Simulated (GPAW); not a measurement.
Runs of GPAW 26.7.0 on Zr3S2. It takes space group R32 (No. 155, trigonal). The conventional cell has a = 5.805 Å, b = 5.805 Å, c = 10.463 Å, α = 90.00°, β = 90.00°, γ = 120.00°. Around Zr (site symmetry 2) lie 4 S at 2.61 to 2.62 Å. S (site symmetry 3) is surrounded by 6 Zr at 2.61 to 2.62 Å. The cell comes from a database or a generator and needn't be the stable form of this composition.

```csv
level,gap on the mesh (eV),pressure (GPa),relaxed volume (Å³/atom),largest force (eV/Å)
PBEsol+D3(BJ),none,0.0,(a),0.02
PBEsol+D3,none,0.0,19.07,0.01
PBEsol,none,0.0,19.43,0.01
PBEsol+D3(BJ)+ATM,none,0.0,18.89,0.02
PBEsol+D4,none,0.0,(b),0.01
```

Alike in all rows: task relaxation of cell and atoms; potentials or basis PAW data sets generated in the run's folder for this functional, pw; no spin polarisation; cell relaxed; k mesh 4 × 4 × 4; cutoff (eV) 600; smearing fermi-dirac 0.05 eV.

Problem. Estimate the missing entries.

Solution. (a) 18.81; (b) 19.22.

Caveats: the real-space grid changes only in steps as the cell moves; pairwise dispersion overbinds metals, which lowers pressure and volume (some runs).

A k mesh can miss the band edges, and the runs leave out spin-orbit coupling on Zr.

A gap of «none» marks a metal or a gap under the smearing width.

Run times: 5 timed runs behind this (inputs of 5 atoms) took 3.1 to 3.5 min of wall time each (median 3.3 min), on one thread of Intel Xeon 6975P-C (Granite Rapids). Of these: PBEsol cell relaxation, 3.1 min; PBEsol+D4 cell relaxation, 3.2 min; PBEsol+D3 cell relaxation, 3.3 min; PBEsol+D3(BJ) cell relaxation, 3.5 min. This isn't a like-for-like benchmark. The hosts were shared with other jobs.
